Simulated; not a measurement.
# Be3Sb2: a trial structure relaxed

Where does this trial cell of Be3Sb2 go when cell and atoms are let free?

Computed with an electronic-structure code (DFT PBE, scalar-relativistic, plane waves, PAW, unless a step's input says otherwise).

## 1. Starting point

The structure is hexagonal, space group P-6m2 (No. 187). Conventional cell: a = 4.171 Å, b = 4.171 Å, c = 5.121 Å, α = 90.00°, β = 90.00°, γ = 120.00°. Around Be (site symmetry 3m) lie 5 Be at 2.51 to 2.74 Å and 6 Sb at 2.72 to 2.74 Å. Be (site symmetry -6m2) has 5 Sb at 2.41 to 2.56 Å and 6 Be at 2.74 Å as nearest neighbours. Sb (site symmetry -6m2) is surrounded by 8 Be at 2.56 to 2.72 Å. Sb (site symmetry -6m2) is surrounded by 9 Be at 2.41 to 2.74 Å.

As a file:

```cif
data_structure
_symmetry_space_group_name_H-M 'P-6m2'
_symmetry_Int_Tables_number 187
_cell_length_a 4.1707
_cell_length_b 4.1707
_cell_length_c 5.1214
_cell_angle_alpha 90.000
_cell_angle_beta 90.000
_cell_angle_gamma 120.000
_cell_volume 77.15
loop_
_atom_site_label
_atom_site_type_symbol
_atom_site_symmetry_multiplicity
_atom_site_Wyckoff_symbol
_atom_site_fract_x
_atom_site_fract_y
_atom_site_fract_z
_atom_site_occupancy
Be1 Be 2 g 0.00000 0.00000 0.74540 1
Be2 Be 1 e 0.66667 0.33333 0.00000 1
Sb1 Sb 1 f 0.66667 0.33333 0.50000 1
Sb2 Sb 1 c 0.33333 0.66667 0.00000 1
```

The cell is invented: species swapped into a database cell of Fe3Ge2 (P-6m2, No. 187), with Be on the Fe sites and Sb on the Ge sites. Lengths come from tabulated atomic sizes and are only a guess.

## 2. Probe: one point on a coarse mesh

Contents of input.yaml:

```yaml
crystal:
  lattice:
    - [4.17065238, 0.0, 0.0]
    - [-2.08532619, 3.61189091, 0.0]
    - [0.0, 0.0, 5.12141]
  atoms:
    - { symbol: Be, position: [0.0, 0.0, 0.74540001] }
    - { symbol: Be, position: [0.0, 0.0, 0.25459999] }
    - { symbol: Be, position: [0.66666667, 0.33333333, 0.0] }
    - { symbol: Sb, position: [0.66666667, 0.33333333, 0.5] }
    - { symbol: Sb, position: [0.33333333, 0.66666667, 0.0] }
basis:
  ecutwfc: 420
kpoints:
  mp_grid: { grid: [6, 6, 4] }
hamiltonian:
  xc: pbe
scf:
  occupations: { method: gaussian, width: 0.1 }
  lower_state_search: "off"
output:
  forces: true
  stress: true
  eigenvalues: true
```

The run is started by

```
> dft run input.yaml --threads 1 --pin off --max-ram 2048MiB --backend cpu --events-out ev --progress --plain --runs-dir out
```

What it wrote, shortened:

```text
Warning: RAYON_NUM_THREADS=1 ignored (pool sized by the plan → 1); use --threads N
[...]
Pseudopotentials: kind: paw
Pseudopotential: Be, paw, valence charge 2, recommended cutoff 420 eV (normal), Be.paw
Pseudopotential: Sb, paw, valence charge 15, recommended cutoff 420 eV (normal), Sb.paw
Functional definition: PBE
[...]
Crystal: 5 atoms, lattice volume = 77.149 Å³
Basis set: ecut = 420 eV, 1487 PW (Γ), exchange–correlation on 60×60×72 points (8 copies of the dense FFT grid, shifted against one another)
Bands: 23, of which v1, the nominal top of the filled ones, is band 18 counted from 1 (17 counted from 0)
Symmetry: 12 space group operations
Space group: P-6m2 (ITA 187), of the structure as read, at distance tolerance 4.3e-5 Å
[...]
SCF converged after 7 iterations
Free energy (F): -13244.037810 eV
[...]
E sigma→0 (E₀):  -13244.033243 eV
Entropy (-TS):   -0.009134 eV (-1.827 meV/atom)
Fermi energy:    11.270405 eV
[...]
--- Forces (eV/Å), atoms counted from 1 ---
  atom   1  Be    -0.00000000     0.00000000    -0.48239252
  atom   2  Be    -0.00000000     0.00000000     0.48239252
  atom   3  Be    -0.00000000     0.00000000     0.00000000
  atom   4  Sb    -0.00000000    -0.00000000     0.00000000
  atom   5  Sb    -0.00000000     0.00000000     0.00000000
[...]
--- Stress (GPa, compression-positive) ---
        8.166708       0.000000       0.000000
       -0.000000       8.166708       0.000000
        0.000000       0.000000       6.538690
  P = ⅓ Tr σ = 7.6240 GPa (76.240 kbar)
--- Band table (eV; the first three rows and the last of 21) ---
[... band rows left out ...]
[...]
```

Wall time 3.4 s (1 thread of Arm Neoverse V2, shared host); peak memory 0.37 GiB.

From the probe: pressure 7.6 GPa, largest force 0.48 eV/Å, gap on this mesh none (metal). A guess like this is first relaxed loosely on the coarse mesh.

## 3. Coarse relaxation

Edit input.yaml of step 2 so:

```diff
@@ -24 +24,6 @@
   eigenvalues: true
+relax:
+  adjacent_minimum: "off"
+  f_tol: 0.04
+  max_steps: 70
+  cell: { stress_tol: 0.4 }
```

The run is started by

```
> dft run input.yaml --threads 1 --pin off --max-ram 2048MiB --backend cpu --events-out ev --progress --plain --runs-dir out
```

What it wrote:

```text
Warning: RAYON_NUM_THREADS=1 ignored (pool sized by the plan → 1); use --threads N
Engine: dft, aarch64-unknown-linux-gnu
[... 4 set-up lines as earlier in the session ...]
  parameter kappa = 0.804
  parameter beta = 0.06672455060314922
  exchange = pbe_x(kappa = kappa, mu = beta*pi^2/3)
  correlation = pbe_c(beta = beta)
Crystal: 5 atoms, lattice volume = 77.149 Å³
Basis set: ecut = 420 eV, 1487 PW (Γ), exchange–correlation on 60×60×72 points (8 copies of the dense FFT grid, shifted against one another)
Bands: 23, of which v1, the nominal top of the filled ones, is band 18 counted from 1 (17 counted from 0)
[... 2 set-up lines as earlier in the session ...]
k-points: 21 of 144 (time reversal used)
Non-local potential: Be, projectors of the file, l = 0: 2, l = 1: 2, l = 2: 1
Non-local potential: Sb, projectors of the file, l = 0: 2, l = 1: 2, l = 2: 2, l = 3: 2
PAW form: soft (Blöchl's): semilocal exchange-correlation on the pseudo side does not see the compensation charge
PAW one-centre angular grid: Be, 110 points (default); XC on 64 Gauss nodes
PAW one-centre angular grid: Sb, 590 points (default); XC on 64 Gauss nodes
Initial density: superposition of atomic densities (neutral atoms: chi_scale 0, normalization atom), corrected by the library's trained network
Initial wavefunctions: pseudopotential atomic-orbital guess
Functional: x = pbe(κ = 0.804, μ = 0.2195149727645171), c = pbe(β = 0.06672455060314922)
SCF iter   1: F=—  HF=-13244.040398 eV  |F-HF|=—  |Δ(HF+E_count)|=         —  Δρ=2.41e-3  dr2=6.48e-3  ethr=1.77e-3  ⟨swp⟩=7.3  Hψ=2545  notcnv=0
preconditioner: auto → Kerker (q_TF=auto, 2.403 Å⁻¹)  [metal: Δε(μ)=0.063 eV  Ē_g=8.015 eV  σ=0.100 eV  W_gap=0.34  n_scr=20 (ndim 8)  ℏωp=16.9 eV  f_vac=0.000  D(μ)=1.86/eV (n_scr^D=8)]
SCF iter   2: F=—  HF=-13244.038262 eV  |F-HF|=—  |Δ(HF+E_count)|=   2.14e-3  Δρ=1.45e-3  dr2=2.50e-3  ethr=1.80e-5  ⟨swp⟩=2.2  Hψ=918  notcnv=0
SCF iter   3: F=—  HF=-13244.037934 eV  |F-HF|=—  |Δ(HF+E_count)|=   3.29e-4  Δρ=5.93e-4  dr2=3.73e-4  ethr=6.93e-6  ⟨swp⟩=2.9  Hψ=871  notcnv=0
SCF iter   4: F=—  HF=-13244.037804 eV  |F-HF|=—  |Δ(HF+E_count)|=   1.30e-4  Δρ=2.66e-4  dr2=4.67e-5  ethr=1.04e-6  ⟨swp⟩=2.3  Hψ=726  notcnv=0
SCF iter   5: F=—  HF=-13244.037810 eV  |F-HF|=—  |Δ(HF+E_count)|=   6.77e-6  Δρ=4.63e-5  dr2=2.85e-6  ethr=1.30e-7  ⟨swp⟩=2.0  Hψ=851  notcnv=0
SCF iter   6: F=—  HF=-13244.037811 eV  |F-HF|=—  |Δ(HF+E_count)|=   1.23e-7  Δρ=3.93e-5  dr2=8.63e-7  ethr=7.93e-9  ⟨swp⟩=2.4  Hψ=603  notcnv=0
SCF iter   7: F=-13244.037810 eV  HF=-13244.037810 eV  |F-HF|=3.27e-8  |Δ(HF+E_count)|=   3.36e-7  Δρ=7.97e-6  dr2=3.91e-8  ethr=2.78e-10  ⟨swp⟩=5.1  Hψ=2174  notcnv=0
SCF 1 converged in 7 iterations: F = -13244.037810 eV  dr2 = 3.91e-8
relax step   1: F+E_penalty+E_count = -13244.03781016 eV  Δ(F+E_penalty+E_count) = +0.000e0 eV  max|allowed force component| = 4.824e-1 eV/Å  Δτ_max = 0.0000 Å  P = +7.624 GPa  Ω = 77.149 Å³  (7 SCF iters, dr2 threshold 1.00e-7 eV, accepted)
Crystal: 5 atoms, lattice volume = 88.898 Å³
Basis set: ecut = 420 eV, 1751 PW (Γ), exchange–correlation on 60×60×72 points (8 copies of the dense FFT grid, shifted against one another)
Initial density: handed on by an earlier stage of this run
Initial wavefunctions: those handed on with the density
iter 1 solved again at ethr=7.20e-4 eV; its pass at ethr=3.10e-3 eV (dr2=2.59e-1 eV) is discarded
SCF iter   1: F=—  HF=-13244.304203 eV  |F-HF|=—  |Δ(HF+E_count)|=         —  Δρ=9.33e-3  dr2=2.63e-1  ethr=7.20e-4  ⟨swp⟩=1.0  Hψ=3252  notcnv=0
preconditioner: auto → Kerker (q_TF=auto, 2.347 Å⁻¹)  [metal: Δε(μ)=0.033 eV  Ē_g=7.364 eV  σ=0.100 eV  W_gap=0.18  n_scr=22 (ndim 8)  ℏωp=15.8 eV  f_vac=0.000  D(μ)=2.62/eV (n_scr^D=20)]
SCF iter   2: F=—  HF=-13244.256663 eV  |F-HF|=—  |Δ(HF+E_count)|=   4.75e-2  Δρ=5.48e-3  dr2=1.01e-1  ethr=7.20e-4  ⟨swp⟩=1.4  Hψ=492  notcnv=0
preconditioner: auto → Resta (q_TF=auto, 2.347 Å⁻¹)  ε∞=5.6  [insulator: Δε(μ)=0.187 eV  Ē_g=7.356 eV  σ=0.100 eV  W_gap=0.55  n_scr=22 (ndim 8)  ℏωp=15.8 eV  f_vac=0.000  D(μ)=2.72/eV (n_scr^D=22)  ε∞_Penn≈5.6]
SCF iter   3: F=—  HF=-13244.230270 eV  |F-HF|=—  |Δ(HF+E_count)|=   2.64e-2  Δρ=9.16e-4  dr2=1.47e-3  ethr=2.79e-4  ⟨swp⟩=2.0  Hψ=717  notcnv=0
SCF iter   4: F=—  HF=-13244.230237 eV  |F-HF|=—  |Δ(HF+E_count)|=   3.26e-5  Δρ=3.06e-4  dr2=1.73e-4  ethr=4.08e-6  ⟨swp⟩=2.1  Hψ=673  notcnv=0  defer=1
SCF iter   5: F=—  HF=-13244.230388 eV  |F-HF|=—  |Δ(HF+E_count)|=   1.51e-4  Δρ=8.45e-5  dr2=1.00e-5  ethr=4.81e-7  ⟨swp⟩=2.9  Hψ=863  notcnv=0  defer=1
SCF iter   6: F=-13244.230396 eV  HF=-13244.230395 eV  |F-HF|=4.72e-7  |Δ(HF+E_count)|=   7.28e-6  Δρ=1.94e-5  dr2=4.29e-7  ethr=1.39e-9  ⟨swp⟩=6.0  Hψ=2634  notcnv=0
SCF 2 converged in 6 iterations: F = -13244.230396 eV  dr2 = 4.29e-7
relax step   2: F+E_penalty+E_count = -13244.23039581 eV  Δ(F+E_penalty+E_count) = -1.926e-1 eV  max|allowed force component| = 2.903e-1 eV/Å  Δτ_max = 0.1118 Å  P = -3.157 GPa  Ω = 88.898 Å³  energy of the carried Pulay correction = -2.663e-3 eV  (6 SCF iters, dr2 threshold 5.00e-7 eV, accepted)
Crystal: 5 atoms, lattice volume = 86.083 Å³
Basis set: ecut = 420 eV, 1679 PW (Γ), exchange–correlation on 60×60×72 points (8 copies of the dense FFT grid, shifted against one another)
iter 1 solved again at ethr=7.00e-5 eV; its pass at ethr=3.10e-3 eV (dr2=2.52e-2 eV) is discarded
SCF iter   1: F=—  HF=-13244.315522 eV  |F-HF|=—  |Δ(HF+E_count)|=         —  Δρ=3.69e-3  dr2=2.60e-2  ethr=7.00e-5  ⟨swp⟩=1.0  Hψ=2805  notcnv=0
preconditioner: auto → Kerker (q_TF=auto, 2.359 Å⁻¹)  [metal: Δε(μ)=0.024 eV  Ē_g=7.463 eV  σ=0.100 eV  W_gap=0.14  n_scr=22 (ndim 8)  ℏωp=16.0 eV  f_vac=0.000  D(μ)=2.71/eV (n_scr^D=22)]
SCF iter   2: F=—  HF=-13244.310294 eV  |F-HF|=—  |Δ(HF+E_count)|=   5.23e-3  Δρ=2.31e-3  dr2=1.06e-2  ethr=7.00e-5  ⟨swp⟩=1.1  Hψ=486  notcnv=0
SCF iter   3: F=—  HF=-13244.306980 eV  |F-HF|=—  |Δ(HF+E_count)|=   3.31e-3  Δρ=2.78e-4  dr2=1.21e-4  ethr=2.94e-5  ⟨swp⟩=2.0  Hψ=590  notcnv=0
SCF iter   4: F=—  HF=-13244.306985 eV  |F-HF|=—  |Δ(HF+E_count)|=   4.98e-6  Δρ=8.80e-5  dr2=1.17e-5  ethr=3.36e-7  ⟨swp⟩=2.0  Hψ=640  notcnv=0
SCF iter   5: F=—  HF=-13244.306987 eV  |F-HF|=—  |Δ(HF+E_count)|=   2.19e-6  Δρ=2.84e-5  dr2=1.60e-6  ethr=3.26e-8  ⟨swp⟩=2.0  Hψ=654  notcnv=0
SCF iter   6: F=-13244.306988 eV  HF=-13244.306988 eV  |F-HF|=4.21e-9  |Δ(HF+E_count)|=   6.10e-7  Δρ=9.52e-6  dr2=2.25e-7  ethr=1.39e-9  ⟨swp⟩=6.1  Hψ=2040  notcnv=0
SCF 3 converged in 6 iterations: F = -13244.306988 eV  dr2 = 2.25e-7
relax step   3: F+E_penalty+E_count = -13244.30698778 eV  Δ(F+E_penalty+E_count) = -7.659e-2 eV  max|allowed force component| = 1.951e-1 eV/Å  Δτ_max = 0.0529 Å  P = -0.978 GPa  Ω = 86.083 Å³  energy of the carried Pulay correction = -2.060e-3 eV  (6 SCF iters, dr2 threshold 5.00e-7 eV, accepted)
[... from here on, the SCF cycles and remarks between the steps are left out ...]
relax step   4: F+E_penalty+E_count = -13244.30339681 eV  Δ(F+E_penalty+E_count) = +3.591e-3 eV  max|allowed force component| = 1.148e0 eV/Å  Δτ_max = 0.1819 Å  P = +4.939 GPa  Ω = 81.525 Å³  energy of the carried Pulay correction = -1.038e-3 eV  (7 SCF iters, dr2 threshold 5.00e-7 eV, rejected (line search))
relax step   5: F+E_penalty+E_count = -13244.38773436 eV  Δ(F+E_penalty+E_count) = -8.075e-2 eV  max|allowed force component| = 2.104e-1 eV/Å  Δτ_max = 0.0420 Å  P = +0.339 GPa  Ω = 84.637 Å³  energy of the carried Pulay correction = -1.742e-3 eV  (8 SCF iters, accepted)
relax step   6: F+E_penalty+E_count = -13244.45093942 eV  Δ(F+E_penalty+E_count) = -6.321e-2 eV  max|allowed force component| = 1.715e-2 eV/Å  Δτ_max = 0.0505 Å  P = +0.786 GPa  Ω = 84.534 Å³  energy of the carried Pulay correction = -1.719e-3 eV  (6 SCF iters, dr2 threshold 5.00e-7 eV, accepted)
relax step   7: F+E_penalty+E_count = -13244.52523134 eV  Δ(F+E_penalty+E_count) = -7.429e-2 eV  max|allowed force component| = 2.062e-3 eV/Å  Δτ_max = 0.0328 Å  P = +0.681 GPa  Ω = 85.107 Å³  energy of the carried Pulay correction = -1.846e-3 eV  (5 SCF iters, dr2 threshold 5.00e-7 eV, accepted)
relax step   8: F+E_penalty+E_count = -13244.61045337 eV  Δ(F+E_penalty+E_count) = -8.522e-2 eV  max|allowed force component| = 3.375e-2 eV/Å  Δτ_max = 0.0370 Å  P = +1.153 GPa  Ω = 85.693 Å³  energy of the carried Pulay correction = -1.975e-3 eV  (6 SCF iters, dr2 threshold 5.00e-7 eV, accepted)
relax step   9: F+E_penalty+E_count = -13244.65364285 eV  Δ(F+E_penalty+E_count) = -4.319e-2 eV  max|allowed force component| = 2.416e-2 eV/Å  Δτ_max = 0.0409 Å  P = +0.092 GPa  Ω = 87.943 Å³  energy of the carried Pulay correction = -2.461e-3 eV  (5 SCF iters, dr2 threshold 5.00e-7 eV, accepted)
relax step  10: F+E_penalty+E_count = -13244.65394406 eV  Δ(F+E_penalty+E_count) = -3.012e-4 eV  max|allowed force component| = 2.211e-2 eV/Å  Δτ_max = 0.0034 Å  P = +0.012 GPa  Ω = 88.138 Å³  energy of the carried Pulay correction = -2.502e-3 eV  (4 SCF iters, dr2 threshold 5.00e-7 eV, accepted)
relax step  11: F+E_penalty+E_count = -13244.71362672 eV  Δ(F+E_penalty+E_count) = -5.968e-2 eV  max|allowed force component| = 1.614e-2 eV/Å  Δτ_max = 0.0000 Å  P = +1.018 GPa  Ω = 88.138 Å³  stress off target by 2.53e0 GPa  SCF on the basis re-selected at this cell (its energy is not comparable with the rows above)  (6 SCF iters)
relax step  12: F+E_penalty+E_count = -13244.73215696 eV  Δ(F+E_penalty+E_count) = -1.853e-2 eV  max|allowed force component| = 3.252e-4 eV/Å  Δτ_max = 0.0146 Å  P = +0.430 GPa  Ω = 89.894 Å³  energy of the carried Pulay correction = -3.995e-4 eV  (5 SCF iters, dr2 threshold 5.00e-7 eV, accepted)
relax step  13: F+E_penalty+E_count = -13244.73222587 eV  Δ(F+E_penalty+E_count) = -6.890e-5 eV  max|allowed force component| = 2.035e-2 eV/Å  Δτ_max = 0.0018 Å  P = -0.337 GPa  Ω = 90.963 Å³  energy of the carried Pulay correction = -6.548e-4 eV  (5 SCF iters, dr2 threshold 5.00e-7 eV, accepted)
relax step  14: F+E_penalty+E_count = -13244.73286980 eV  Δ(F+E_penalty+E_count) = -6.439e-4 eV  max|allowed force component| = 1.365e-2 eV/Å  Δτ_max = 0.0024 Å  P = +0.012 GPa  Ω = 90.582 Å³  energy of the carried Pulay correction = -5.627e-4 eV  (4 SCF iters, dr2 threshold 5.00e-7 eV, accepted)
iter 1 solved again at ethr=6.46e-7 eV; its pass at ethr=3.10e-3 eV (dr2=2.32e-4 eV) is discarded
SCF iter   1: F=—  HF=-13244.733444 eV  |F-HF|=—  |Δ(HF+E_count)|=         —  Δρ=2.96e-5  dr2=2.77e-7  ethr=6.46e-7  ⟨swp⟩=3.0  Hψ=3658  notcnv=0
eigensolver tolerance schedule: the retry pair's looser diagonalisation over-reported the residual by 838.67 of it (diagonalisation noise at 0.21 of the residual, at the tolerance the schedule requests for it); recorded, not acted on — ethr = c·dr2/N_el stays at c = 1.0e-1
preconditioner: auto → Resta (q_TF=auto, 2.339 Å⁻¹)  ε∞=5.4  [insulator: Δε(μ)=0.114 eV  Ē_g=7.476 eV  σ=0.100 eV  W_gap=0.58  n_scr=22 (ndim 8)  ℏωp=15.6 eV  f_vac=0.000  D(μ)=0.62/eV (n_scr^D=2)  ε∞_Penn≈5.4]
SCF iter   2: F=—  HF=-13244.733388 eV  |F-HF|=—  |Δ(HF+E_count)|=   5.57e-5  Δρ=1.58e-5  dr2=9.74e-8  ethr=7.69e-10  ⟨swp⟩=2.7  Hψ=877  notcnv=0
SCF iter   3: F=—  HF=-13244.733388 eV  |F-HF|=—  |Δ(HF+E_count)|=   2.15e-7  Δρ=2.37e-6  dr2=9.46e-9  ethr=2.71e-10  ⟨swp⟩=2.0  Hψ=652  notcnv=0
SCF iter   4: F=-13244.733388 eV  HF=-13244.733388 eV  |F-HF|=1.02e-9  |Δ(HF+E_count)|=   3.54e-9  Δρ=1.09e-6  dr2=8.61e-10  ethr=8.89e-12  ⟨swp⟩=6.7  Hψ=2029  notcnv=0
SCF 15 converged in 4 iterations: F = -13244.733388 eV  dr2 = 8.61e-10
relax step  15: F+E_penalty+E_count = -13244.73338825 eV  Δ(F+E_penalty+E_count) = -5.184e-4 eV  max|allowed force component| = 1.376e-2 eV/Å  Δτ_max = 0.0000 Å  P = +0.006 GPa  Ω = 90.582 Å³  stress off target by 7.80e-2 GPa  SCF on the basis re-selected at this cell (its energy is not comparable with the rows above)  (4 SCF iters)
basis re-selected at this cell: Δ(F+E_penalty+E_count) = -5.184e-4 eV, ΔP = -0.006 GPa vs the last step (what re-selecting the basis moved, of the pressure what is left beyond the Pulay correction that the steps carried, after the strain that the cell walked since its last selection, with what the two solves' SCF thresholds leave and, on support functions, any second-order correction that the steps lacked; it is no measure of the basis error at this ecutwfc). This SCF's stress stands 7.80e-2 GPa from its target on what of the cell is left free (relax.cell.stress_tol is 4.00e-1 GPa) and its largest allowed force component is 1.38e-2 eV/Å (relax.f_tol is 4.00e-2 eV/Å): within both
SCF converged after 4 iterations
Free energy (F): -13244.733388 eV
Harris-Foulkes:  -13244.733388 eV  (|F-HF|=1.02e-9)
Internal energy: -13244.730300 eV  (E = F + TS)
E sigma→0 (E₀):  -13244.731844 eV
Entropy (-TS):   -0.003089 eV (-0.618 meV/atom)
Fermi energy:    8.839948 eV
--- Per-component energies (eV) ---
  E_band       = -341.502590
  E_kinetic    = 469.771884
  E_local      = -3445.992359  (includes V_loc(G=0)·N_el)
  E_nonlocal   = 740.892701
  E_hartree    = 1572.243360
  E_xc         = -332.746760
  E_vxc        = -250.745291  (∫ρ·V_xc dr)
  E_paw        = -9332.942178  (= ΣΔE_a)
  E_vpaw       = -999.915658  (= ΣTr[D̂ρ^β])
  E_aug_tail   = -0.000004  (compensation charges beyond the density's cutoff)
  E_ewald      = -2915.956944
  E_smearing   = -0.003089  (= −TS)
  E_closure    = 0.000000  (closes the sum)
  Σ components = -13244.733388   (vs F -13244.733388, Δ=0.00e0)
--- Forces (eV/Å), atoms counted from 1 ---
  atom   1  Be    -0.00000000     0.00000000     0.01375801
  atom   2  Be     0.00000000     0.00000000    -0.01375801
  atom   3  Be     0.00000000     0.00000000     0.00000000
  atom   4  Sb     0.00000000    -0.00000000     0.00000000
  atom   5  Sb    -0.00000000     0.00000000     0.00000000
  max |Σ_I F_I| component: 2.20e-16 eV/Å
--- Stress (GPa, compression-positive) ---
       -0.030058      -0.000000       0.000000
        0.000000      -0.030058       0.000000
        0.000000       0.000000       0.078025
  P = ⅓ Tr σ = 0.0060 GPa (0.060 kbar)
--- Band table (eV; the first three rows and the last of 21) ---
  k-point 0: bands = ["-20.1553", "-20.1553", "-20.1415", "-20.1415", "-20.1362", "-20.0685", "-20.0184", "-20.0184", "-19.9922", "-19.9922", "-3.1826", "-1.3414", "2.6136", "7.6610", "7.6610", "8.1122", "8.1122", "9.7521", "9.7566", "10.8788", "11.5888", "11.5888", "12.4916"]
  k-point 1: bands = ["-20.1553", "-20.1553", "-20.1414", "-20.1414", "-20.1361", "-20.0685", "-20.0184", "-20.0184", "-19.9921", "-19.9921", "-3.0059", "-1.7662", "3.4336", "7.6675", "7.7488", "7.7488", "8.0901", "8.0901", "9.9957", "11.2418", "11.2418", "11.8709", "12.0937"]
  k-point 2: bands = ["-20.1553", "-20.1553", "-20.1414", "-20.1414", "-20.1362", "-20.0685", "-20.0185", "-20.0185", "-19.9921", "-19.9921", "-2.5840", "-2.3891", "5.1216", "5.5173", "7.8918", "7.8918", "8.0140", "8.0140", "10.0175", "10.9796", "10.9796", "11.8361", "11.8361"]
  k-point 20: bands = ["-20.1496", "-20.1462", "-20.1453", "-20.1446", "-20.1284", "-20.0616", "-20.0221", "-20.0219", "-19.9818", "-19.9810", "-0.6450", "-0.5768", "2.5955", "3.1395", "3.5360", "3.8138", "7.9480", "8.8983", "9.4083", "9.9271", "10.3623", "10.7249", "13.9611"]
--- Relaxed structure (13 steps of the walk, 12 accepted, 2 SCFs on fresh bases) ---
  F+E_penalty+E_count = -13244.73338825 eV   max|allowed force component| = 1.376e-2 eV/Å   (the final SCF, on the basis selected at the relaxed cell)
  cell:  # Å, volume = 90.5821 Å³
    - [4.011686482561479, 2.0126294103346126e-33, 0.0]
    - [-2.0058432412807394, 3.474222405916879, 0.0]
    - [0.0, 0.0, 6.499171530863466]
  atoms:
    - { symbol: Be, position: [1.7763568307148534e-17, -3.7007434119706026e-17, 0.6692201861867594] }
    - { symbol: Be, position: [1.7763568307148534e-17, -3.7007434119706026e-17, 0.33077981381324056] }
    - { symbol: Be, position: [0.6666666666666667, 0.3333333333333334, 8.129277566811362e-19] }
    - { symbol: Sb, position: [0.6666666666666667, 0.3333333333333334, 0.5] }
    - { symbol: Sb, position: [0.33333333333333337, 0.6666666666666667, 8.129277566811362e-19] }
```

Run time: 56 s. Hardware: 1 thread of Arm Neoverse V2, shared host; peak memory 0.4 GiB.

The steps of the relaxation:

```
step  E - E(step 1) (eV/cell)  largest force component (eV/Å)  pressure (GPa)  volume (Å³)
   1                   0.0000                          0.4824            7.62        77.15
   2                  -0.1926                          0.2903           -3.16        88.90
   3                  -0.2692                          0.1951           -0.98        86.08
   4                  -0.2656                          1.1475            4.94        81.53
   5                  -0.3499                          0.2104            0.34        84.64
   6                  -0.4131                          0.0171            0.79        84.53
   7                  -0.4874                          0.0021            0.68        85.11
   8                  -0.5726                          0.0338            1.15        85.69
   9                  -0.6158                          0.0242            0.09        87.94
  10                  -0.6161                          0.0221            0.01        88.14
  11                  -0.6758                          0.0161            1.02        88.14
  12                  -0.6943                          0.0003            0.43        89.89
  13                  -0.6944                          0.0204           -0.34        90.96
  14                  -0.6951                          0.0137            0.01        90.58
  15                  -0.6956                          0.0138            0.01        90.58
```

Step 1 is the start. Steps 11, 15 each repeat the geometry before them on a plane-wave basis chosen anew, so the energy can jump there without any move. Step 4 was tried and not accepted.

|  | before | after | change |
| --- | --- | --- | --- |
| a (Å) | 4.171 | 4.012 | -3.8 % |
| b (Å) | 4.171 | 4.012 | -3.8 % |
| c (Å) | 5.121 | 6.499 | +26.9 % |
| volume (Å³/atom) | 15.43 | 18.12 | +17.4 % |
| shortest distance (Å) | 2.408 | 2.200 | -8.7 % |
| space group (0.01 Å) | P-6m2 | P-6m2 | same |

Forces and stress were held to the start's 12 operations: a distortion of lower symmetry was not tested.

(Part 1 of 2 ends here.)
